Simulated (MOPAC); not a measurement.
# C6H14O2 (1,2-diethoxyethane): PM6

We compute a structure relaxation of C6H14O2 (1,2-diethoxyethane). 

The calculation is run with MOPAC 23.2.5.

16 further runs of the same task are left out: 5 that didn't finish, 11 set aside as unsound or not needed.

## (1) Starting point

The species is C6H14O2 (22 atoms), meant as a singlet with charge 0. As SMILES, `CCOCCOCC`. All atoms were displaced at random from a relaxed shape. The run starts from this shape.

Some bond lengths: C1–C2 1.520 Å, C2–O3 1.398 Å, O3–C4 1.427 Å, C4–C5 1.555 Å, C5–O6 1.424 Å, O6–C7 1.417 Å, C7–C8 1.541 Å, C1–H9 1.084 Å, C1–H10 1.095 Å, C1–H11 1.084 Å, C2–H12 1.093 Å, C2–H13 1.085 Å, C4–H14 1.082 Å, C4–H15 1.095 Å, C5–H16 1.084 Å, C5–H17 1.095 Å. Some angles: C1–C2–O3 113.7°, C2–O3–C4 114.0°, O3–C4–C5 108.0°, C4–C5–O6 113.7°, C5–O6–C7 111.6°, O6–C7–C8 105.5°, C1–C2–H12 109.5°, C1–C2–H13 110.0°, O3–C2–H12 110.2°, O3–C2–H13 105.5°.

## (2) A geometry optimisation at PM6

Contents of input.mop:

```
GNORM=0.02 CYCLES=300 EF PRECISE DISP BONDS PM6 AUX(PRECISION=9) THREADS=1
PM6 optimise

C      0.804926    -1.389603    -2.472677
C      0.173419    -0.006784    -2.494653
O     -0.114968     0.498445    -1.223587
C     -1.225937    -0.130654    -0.586903
C     -1.588794     0.697693     0.677778
O     -0.868593     0.308737     1.843261
C      0.482935     0.731946     1.786120
C      1.113993     0.277550     3.116592
H      1.157365    -1.670209    -3.459100
H      1.662288    -1.397207    -1.792066
H      0.117558    -2.147337    -2.114191
H     -0.731760    -0.029491    -3.106993
H      0.857182     0.706983    -2.942693
H     -2.069761    -0.154276    -1.263194
H     -0.976792    -1.149794    -0.274712
H     -2.621734     0.485545     0.927079
H     -1.459612     1.760130     0.447044
H      1.014696     0.275910     0.950421
H      0.530319     1.818081     1.688528
H      0.602996     0.697646     3.958913
H      2.150383     0.582761     3.132682
H      1.071798    -0.807580     3.183502
```

Run with:

```sh
$ mopac input.mop
```

**Question.** What will come out? Wanted: total energy at the end; dipole moment; HOMO energy; LUMO energy; HOMO–LUMO gap; heat of formation.

Computed results:

Level: PM6.

```
               quantity            value
total energy at the end     -55.44321 Eh
          dipole moment           2.02 D
            HOMO energy         -9.61 eV
            LUMO energy          2.13 eV
          HOMO–LUMO gap         11.73 eV
      heat of formation  -103.9 kcal/mol
```

In words: At the final geometry: Some bond lengths: C1–C2 1.521 Å, C2–O3 1.440 Å, O3–C4 1.449 Å, C4–C5 1.532 Å, C5–O6 1.435 Å, O6–C7 1.457 Å, C7–C8 1.518 Å, C1–H9 1.095 Å, C1–H10 1.099 Å, C1–H11 1.095 Å, C2–H12 1.103 Å, C2–H13 1.108 Å, C4–H14 1.102 Å, C4–H15 1.104 Å, C5–H16 1.106 Å, C5–H17 1.106 Å. Some angles: C1–C2–O3 111.9°, C2–O3–C4 115.1°, O3–C4–C5 104.0°, C4–C5–O6 111.0°, C5–O6–C7 114.0°, O6–C7–C8 104.1°, C1–C2–H12 112.2°, C1–C2–H13 111.9°, O3–C2–H12 109.7°, O3–C2–H13 100.8°. The optimisation took 147 steps and changed the energy by -0.223 eV. The measured heat of formation at 298 K is -97.5 kcal/mol (CRC Handbook of Chemistry and Physics); the method is off by -6.4 kcal/mol.

**Sources of the measured values.**

From CRC Handbook of Chemistry and Physics, for the gas at 298.15 K: heat of formation -97.5 kcal/mol.

Time and hardware: the MOPAC run behind this (22 atoms in its input) needed 0.72 s on one thread of AMD EPYC 9R14 (Zen 4). The host was shared with other jobs, which can slow a run.
